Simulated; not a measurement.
# Cl on a InSb(111) slab cut from the F-43m phase: a line through a two-coordinate scan

One line of a two-coordinate grid on Cl on a InSb(111) slab cut from the F-43m phase (4 atoms of substrate and one adsorbate in a 1 × 1 cell): position of Cl5 along the second surface vector, from above In4 is varied, at position of Cl5 along the first surface vector, from above In4 = 0.000.

Computed with an electronic-structure code (DFT PBE+D3(BJ), scalar-relativistic, plane waves, PAW, unless a step's input says otherwise).

7 further runs of the same task are left out: 7 set aside as unsound or not needed. Runs told in other sessions of the task aren't counted.

## 1. The system as given

The structure is trigonal, space group P3m1 (No. 156). The conventional cell has a = 4.629 Å, b = 4.629 Å, c = 22.015 Å, α = 90.00°, β = 90.00°, γ = 120.00°. Sb (site symmetry 3m) is surrounded by 3 In at 2.83 Å. In (site symmetry 3m) has 4 Sb at 2.83 to 3.00 Å in its first shell of neighbours. Sb (site symmetry 3m) has 4 In at 2.78 to 3.00 Å in its first shell of neighbours. Around In (site symmetry 3m) lie 1 Cl at 2.50 Å and 3 Sb at 2.78 Å. Cl (site symmetry 3m) is surrounded by 1 In at 2.50 Å.

Coordinates:

```xyz
5
Lattice="4.6294 0.0000 0.0000 -2.3147 4.0092 0.0000 0.0000 0.0000 22.0152" Properties=species:S:1:pos:R:3 pbc="T T T"
Sb    0.0000    0.0000    4.0000
In    0.0000    2.6728    4.9450
Sb    0.0000    2.6728    7.9460
In    2.3147    1.3364    8.7152
Cl    2.3147    1.3364   11.2152
```

This is the geometry of the first run shown, built on a cell relaxed beforehand with the same method.

## 2. The scan

Atoms count from 1 in the order of the input.

Cl is moved over the surface cell at a fixed height above a rigid substrate; the origin of the map has the adsorbate above In4; the height is held at 2.50 Å.

- position of Cl5 along the first surface vector, from above In4: 9 values from 0.000 to 0.889, periodic
- position of Cl5 along the second surface vector, from above In4: 9 values from 0.000 to 0.889, periodic

Nothing else is relaxed. Points are written as (first, second).

The two vectors of the plane (Å): (4.629, 0.000, 0.000); (-2.315, 4.009, 0.000).

## 3. Point (0/9, 0/9) of the map's two axes

A dipole layer in the vacuum cancels the field that periodic copies would set up if the slab's two faces differ.

File input.yaml:

```yaml
crystal:
  lattice:
    - [4.6293886023, 0.0, 0.0]
    - [-2.3146943012, 4.0091681336, 0.0]
    - [0.0, 0.0, 22.0151773295]
  atoms:
    - { symbol: Sb, position: [0.0, 0.0, 0.1816928358] }
    - { symbol: In, position: [0.3333333333, 0.6666666667, 0.2246164052] }
    - { symbol: Sb, position: [0.3333333333, 0.6666666667, 0.3609342971] }
    - { symbol: In, position: [0.6666666667, 0.3333333333, 0.3958713209] }
    - { symbol: Cl, position: [0.6666666667, 0.3333333333, 0.5094293433] }
basis:
  ecutwfc: 420
kpoints:
  mp_grid: { grid: [6, 6, 1] }
hamiltonian:
  xc: pbe
  pseudopotentials: { kind: paw, paw: { folder: soft_1 } }
  dispersion: d3bj
scf:
  occupations: { method: gaussian, width: 0.1 }
output:
  forces: true
  eigenvalues: true
efield:
  axis: 3
  dipole_correction: true
  ramp_width: 0.04
```

Launch:

```bash
> dft run input.yaml --threads 1 --pin off --max-ram 3072MiB --backend cpu --events-out ev --progress --plain --runs-dir out
```

The program printed, shortened:

```text
Warning: RAYON_NUM_THREADS=1 ignored (pool sized by the plan → 1); use --threads N
[...]
Pseudopotentials: kind: paw
Pseudopotential: Sb, paw, valence charge 15, recommended cutoff 420 eV (normal), <dir>
Pseudopotential: In, paw, valence charge 13, recommended cutoff 420 eV (normal), <dir>
Pseudopotential: Cl, paw, valence charge 7, recommended cutoff 420 eV (normal), <dir>
Functional definition: PBE
[...]
Crystal: 5 atoms, lattice volume = 408.602 Å³
Basis set: ecut = 420 eV, 8023 PW (Γ), exchange–correlation on 64×64×300 points (8 copies of the dense FFT grid, shifted against one another)
Bands: 38, of which v1, the nominal top of the filled ones, is band 32 counted from 1 (31 counted from 0)
Symmetry: 6 space group operations
[...]
SCF converged after 13 iterations
Free energy (F): -25245.944512 eV
[...]
E sigma→0 (E₀):  -25245.924496 eV
Entropy (-TS):   -0.040033 eV (-8.007 meV/atom)
Fermi energy:    -1.553398 eV
Dipole field:    D = -0.122896 V/Å  (p = -0.277509 e·Å, saw-weighted, corrected)
Work function:   Φ+ = 7.7532 eV   Φ− = 5.0476 eV
Levels:          The Fermi level and band energies are counted from a zero that moves with the ramp; work functions are not
[...]
--- Forces (eV/Å), atoms counted from 1 ---
  atom   1  Sb     0.00000000    -0.00000000    -0.00615473
  atom   2  In    -0.00000000     0.00000000     0.55127888
  atom   3  Sb     0.00000000     0.00000000    -0.96094569
  atom   4  In    -0.00000000    -0.00000000     1.59986651
  atom   5  Cl    -0.00000000    -0.00000000    -1.18403363
[...]
--- Band table (eV; the first three rows and the last of 7) ---
[...]
```

Wall time 13 s (1 thread of Arm Neoverse V1, shared host); peak memory 0.49 GiB.

From the log: work function 7.75 eV (top face), 5.05 eV (bottom face); dipole along +c -0.278 e·Å per cell.

## 4. The run at (0/9, 2/9) of the map's two axes

Changes to input.yaml since step 3:

```diff
@@ -10,3 +10,3 @@
     - { symbol: In, position: [0.6666666667, 0.3333333333, 0.3958713209] }
-    - { symbol: Cl, position: [0.6666666667, 0.3333333333, 0.5094293433] }
+    - { symbol: Cl, position: [0.6666666667, 0.5555555556, 0.5094293433] }
 basis:
```

Launch:

```bash
> dft run input.yaml --threads 1 --pin off --max-ram 3072MiB --backend cpu --events-out ev --progress --plain --runs-dir out
```

The program printed:

```text
Warning: RAYON_NUM_THREADS=1 ignored (pool sized by the plan → 1); use --threads N
Engine: dft, aarch64-unknown-linux-gnu
Pseudopotentials: kind: paw
Pseudopotential: Sb, paw, valence charge 15, recommended cutoff 420 eV (normal), <dir>
Pseudopotential: In, paw, valence charge 13, recommended cutoff 420 eV (normal), <dir>
Pseudopotential: Cl, paw, valence charge 7, recommended cutoff 420 eV (normal), <dir>
Functional definition: PBE
  parameter kappa = 0.804
  parameter beta = 0.06672455060314922
  exchange = pbe_x(kappa = kappa, mu = beta*pi^2/3)
  correlation = pbe_c(beta = beta)
Crystal: 5 atoms, lattice volume = 408.602 Å³
Basis set: ecut = 420 eV, 8023 PW (Γ), exchange–correlation on 64×64×300 points (8 copies of the dense FFT grid, shifted against one another)
Bands: 38, of which v1, the nominal top of the filled ones, is band 32 counted from 1 (31 counted from 0)
Symmetry: 1 space group operations
Space group: P1 (ITA 1), of the structure as read, at distance tolerance 7.4e-5 Å
k-points: 20 of 36 (time reversal used)
Non-local potential: Sb, projectors of the file, l = 0: 2, l = 1: 2, l = 2: 2, l = 3: 1
Non-local potential: In, projectors of the file, l = 0: 2, l = 1: 2, l = 2: 2, l = 3: 1
Non-local potential: Cl, projectors of the file, l = 0: 2, l = 1: 2, l = 2: 1
PAW form: soft (Blöchl's): semilocal exchange-correlation on the pseudo side does not see the compensation charge
PAW one-centre angular grid: Sb, 590 points (default); XC on 64 Gauss nodes
PAW one-centre angular grid: In, 590 points (default); XC on 64 Gauss nodes
PAW one-centre angular grid: Cl, 110 points (default); XC on 64 Gauss nodes
Initial density: superposition of atomic densities (neutral atoms: chi_scale 0, normalization atom)
Initial wavefunctions: pseudopotential atomic-orbital guess
Functional: x = pbe(κ = 0.804, μ = 0.2195149727645171), c = pbe(β = 0.06672455060314922)
SCF iter   1: F=—  HF=-25246.677626 eV  |F-HF|=—  |Δ(HF+E_count)|=         —  Δρ=1.68e-2  dr2=4.50e0  ethr=3.10e-3  p=0.000 e·Å  D=6.49e-8 V/Å  ΔV_dip=-0.00 eV  dr2_dipole=1.51e0  V_vac-E_F(+/−)=5.92/5.92 eV  ⟨swp⟩=7.7  Hψ=3552  notcnv=0
efield: sawtooth ramp at fractional position 0.8256 (placed from the atoms, in the widest stretch of the axis that holds none; the zero of the levels goes with the place), width 0.0400; the density the first Hamiltonian is built on has a dipole p = 0.000 e·Å; the dipole correction subtracts the counter field D = 6.49e-8 V/Å, which shifts the + side's vacuum level by -0.00 eV against the − side's; the planar-averaged density in the ramp window peaks in size at 3.9e-7 e/Å³
preconditioner: auto → LDOS  [metal: Δε(μ)=0.004 eV  Ē_g=12.202 eV  σ=0.100 eV  W_gap=0.02  n_scr=68 (ndim 8)  ℏωp=12.0 eV  f_vac=0.542  D(μ)=9.63/eV (n_scr^D=68)  β→1.0]
SCF iter   2: F=—  HF=-25245.788749 eV  |F-HF|=—  |Δ(HF+E_count)|=   8.89e-1  Δρ=8.47e-3  dr2=4.32e-1  ethr=3.10e-3  p=-0.193 e·Å  D=-8.53e-2 V/Å  ΔV_dip=1.88 eV  dr2_dipole=6.76e-2  V_vac-E_F(+/−)=7.48/5.60 eV  ⟨swp⟩=3.0  Hψ=1526  notcnv=0  defer=38
SCF iter   3: F=—  HF=-25245.765088 eV  |F-HF|=—  |Δ(HF+E_count)|=   2.37e-2  Δρ=5.95e-3  dr2=2.84e-1  ethr=6.86e-4  p=-0.221 e·Å  D=-9.81e-2 V/Å  ΔV_dip=2.16 eV  dr2_dipole=6.48e-2  V_vac-E_F(+/−)=7.56/5.41 eV  ⟨swp⟩=3.0  Hψ=1524  notcnv=0  defer=38
SCF iter   4: F=—  HF=-25245.695024 eV  |F-HF|=—  |Δ(HF+E_count)|=   7.01e-2  Δρ=1.71e-3  dr2=5.21e-2  ethr=4.50e-4  p=-0.272 e·Å  D=-1.20e-1 V/Å  ΔV_dip=2.65 eV  dr2_dipole=1.42e-2  V_vac-E_F(+/−)=7.89/5.24 eV  ⟨swp⟩=2.6  Hψ=1256  notcnv=0  defer=38
SCF iter   5: F=—  HF=-25245.691939 eV  |F-HF|=—  |Δ(HF+E_count)|=   3.09e-3  Δρ=5.32e-4  dr2=2.44e-3  ethr=8.27e-5  p=-0.268 e·Å  D=-1.19e-1 V/Å  ΔV_dip=2.62 eV  dr2_dipole=4.57e-5  V_vac-E_F(+/−)=7.82/5.20 eV  ⟨swp⟩=1.0  Hψ=920  notcnv=0  defer=38
SCF iter   6: F=—  HF=-25245.691977 eV  |F-HF|=—  |Δ(HF+E_count)|=   3.84e-5  Δρ=3.46e-4  dr2=1.87e-3  ethr=3.87e-6  p=-0.281 e·Å  D=-1.24e-1 V/Å  ΔV_dip=2.74 eV  dr2_dipole=3.93e-4  V_vac-E_F(+/−)=7.84/5.11 eV  ⟨swp⟩=2.0  Hψ=1157  notcnv=0  defer=38
SCF iter   7: F=—  HF=-25245.691803 eV  |F-HF|=—  |Δ(HF+E_count)|=   1.74e-4  Δρ=1.24e-4  dr2=4.51e-4  ethr=2.96e-6  p=-0.286 e·Å  D=-1.26e-1 V/Å  ΔV_dip=2.78 eV  dr2_dipole=1.87e-4  V_vac-E_F(+/−)=7.84/5.06 eV  ⟨swp⟩=2.5  Hψ=1104  notcnv=0  defer=38
SCF iter   8: F=—  HF=-25245.691786 eV  |F-HF|=—  |Δ(HF+E_count)|=   1.67e-5  Δρ=5.54e-5  dr2=4.59e-5  ethr=7.16e-7  p=-0.286 e·Å  D=-1.27e-1 V/Å  ΔV_dip=2.79 eV  dr2_dipole=5.25e-6  V_vac-E_F(+/−)=7.84/5.05 eV  ⟨swp⟩=1.0  Hψ=722  notcnv=0  defer=38
SCF iter   9: F=—  HF=-25245.691836 eV  |F-HF|=—  |Δ(HF+E_count)|=   4.95e-5  Δρ=2.70e-5  dr2=2.31e-5  ethr=7.29e-8  p=-0.286 e·Å  D=-1.27e-1 V/Å  ΔV_dip=2.79 eV  dr2_dipole=7.58e-6  V_vac-E_F(+/−)=7.84/5.05 eV  ⟨swp⟩=2.2  Hψ=992  notcnv=0  defer=38
SCF iter  10: F=—  HF=-25245.691835 eV  |F-HF|=—  |Δ(HF+E_count)|=   8.76e-7  Δρ=1.51e-5  dr2=4.88e-6  ethr=3.66e-8  p=-0.286 e·Å  D=-1.27e-1 V/Å  ΔV_dip=2.79 eV  dr2_dipole=8.93e-7  V_vac-E_F(+/−)=7.83/5.05 eV  ⟨swp⟩=1.4  Hψ=731  notcnv=0  defer=38
SCF iter  11: F=—  HF=-25245.691835 eV  |F-HF|=—  |Δ(HF+E_count)|=   2.16e-7  Δρ=6.70e-6  dr2=8.04e-7  ethr=7.75e-9  p=-0.286 e·Å  D=-1.27e-1 V/Å  ΔV_dip=2.79 eV  dr2_dipole=1.85e-7  V_vac-E_F(+/−)=7.84/5.05 eV  ⟨swp⟩=2.2  Hψ=1025  notcnv=0  defer=38
SCF iter  12: F=-25245.691835 eV  HF=-25245.691835 eV  |F-HF|=4.87e-8  |Δ(HF+E_count)|=   1.23e-7  Δρ=2.18e-6  dr2=4.08e-8  ethr=1.59e-10  p=-0.286 e·Å  D=-1.27e-1 V/Å  ΔV_dip=2.79 eV  dr2_dipole=2.69e-9  V_vac-E_F(+/−)=7.84/5.05 eV  ⟨swp⟩=14.2  Hψ=4366  notcnv=0
SCF 1 converged in 12 iterations: F = -25245.691835 eV  dr2 = 4.08e-8
SCF converged after 12 iterations
Free energy (F): -25245.691835 eV
Harris-Foulkes:  -25245.691835 eV  (|F-HF|=4.87e-8)
Internal energy: -25245.660084 eV  (E = F + TS)
E sigma→0 (E₀):  -25245.675959 eV
Entropy (-TS):   -0.031751 eV (-6.350 meV/atom)
Fermi energy:    -1.558391 eV
Dipole field:    D = -0.126591 V/Å  (p = -0.285852 e·Å, saw-weighted, corrected)
Work function:   Φ+ = 7.8349 eV   Φ− = 5.0480 eV
Levels:          The Fermi level and band energies are counted from a zero that moves with the ramp; work functions are not
--- Per-component energies (eV) ---
  E_band       = -1035.795753
  E_kinetic    = 910.329556
  E_local      = -33648.719863  (includes V_loc(G=0)·N_el)
  E_nonlocal   = 1465.836926
  E_hartree    = 15994.304425
  E_xc         = -586.656266
  E_vxc        = -470.865019  (∫ρ·V_xc dr)
  E_paw        = -18167.224840  (= ΣΔE_a)
  E_vpaw       = -1275.457377  (= ΣTr[D̂ρ^β])
  E_aug_tail   = 0.000667  (compensation charges beyond the density's cutoff)
  E_efield     = 0.018093  (sawtooth field / dipole correction)
  E_vefield    = -5.533755  (∫n·V_field dr)
  E_ewald      = 8787.493263
  E_disp       = -1.042045  (pairwise vdW)
  E_smearing   = -0.031751  (= −TS)
  E_closure    = 0.000000  (closes the sum)
  Σ components = -25245.691835   (vs F -25245.691835, Δ=0.00e0)
--- Forces (eV/Å), atoms counted from 1 ---
  atom   1  Sb     0.00338815     0.00207306     0.02757212
  atom   2  In     0.00648634    -0.00332816     0.42153936
  atom   3  Sb    -0.08647341     0.07493805    -0.66378045
  atom   4  In    -0.14199978     0.40973424     1.89573749
  atom   5  Cl     0.21860191    -0.48341679    -1.68105026
  max |Σ_I F_I| component: 1.82e-5 eV/Å
--- Band table (eV; the first three rows and the last of 20) ---
  k-point 0: bands = ["-29.9728", "-29.9617", "-29.9515", "-29.9349", "-29.9215", "-29.6063", "-29.5945", "-29.5920", "-29.5917", "-29.5786", "-15.7766", "-15.7646", "-15.7382", "-15.6677", "-15.6407", "-15.5761", "-15.5530", "-15.5493", "-15.4905", "-15.4869", "-14.3309", "-11.3508", "-10.6731", "-5.3171", "-3.6533", "-2.3237", "-2.1116", "-2.0192", "-1.7927", "-1.6113", "-1.3385", "-1.2978", "-0.7101", "-0.4818", "2.1207", "2.3938", "2.5529", "2.7002"]
  k-point 1: bands = ["-29.9726", "-29.9617", "-29.9515", "-29.9350", "-29.9213", "-29.6062", "-29.5945", "-29.5920", "-29.5917", "-29.5785", "-15.7880", "-15.7587", "-15.7291", "-15.6697", "-15.6416", "-15.5799", "-15.5496", "-15.5471", "-15.4922", "-15.4858", "-14.3167", "-11.1518", "-10.4825", "-5.4237", "-4.1658", "-3.2821", "-2.6666", "-2.4590", "-2.2114", "-1.9702", "-1.6581", "-1.4246", "0.4569", "0.6269", "1.7920", "2.6919", "2.8072", "2.9923"]
  k-point 2: bands = ["-29.9723", "-29.9617", "-29.9515", "-29.9352", "-29.9210", "-29.6059", "-29.5944", "-29.5921", "-29.5913", "-29.5781", "-15.8073", "-15.7450", "-15.7184", "-15.6727", "-15.6421", "-15.5928", "-15.5427", "-15.5394", "-15.4955", "-15.4821", "-14.2885", "-10.6375", "-10.0107", "-6.1963", "-5.6303", "-3.7445", "-3.0270", "-2.8462", "-2.4036", "-2.2915", "-1.9808", "-1.5064", "0.3768", "0.6238", "1.5945", "2.5621", "3.6992", "3.7944"]
  k-point 19: bands = ["-29.9733", "-29.9612", "-29.9512", "-29.9338", "-29.9217", "-29.6071", "-29.5929", "-29.5917", "-29.5907", "-29.5789", "-15.8230", "-15.7445", "-15.7105", "-15.6622", "-15.6449", "-15.6027", "-15.5390", "-15.5331", "-15.4944", "-15.4827", "-14.2669", "-10.2771", "-9.7095", "-6.7537", "-6.4487", "-3.3691", "-3.2887", "-3.0583", "-2.4806", "-2.3241", "-2.0074", "-1.8513", "0.1826", "0.4361", "1.5793", "2.2047", "3.9353", "4.5976"]
```

It took 34 s on 1 thread of Arm Neoverse V1, shared host; peak memory 0.59 GiB.

This gives work function 7.83 eV (top face), 5.05 eV (bottom face); dipole along +c -0.286 e·Å per cell.

(Part 1 of 4 ends here.)
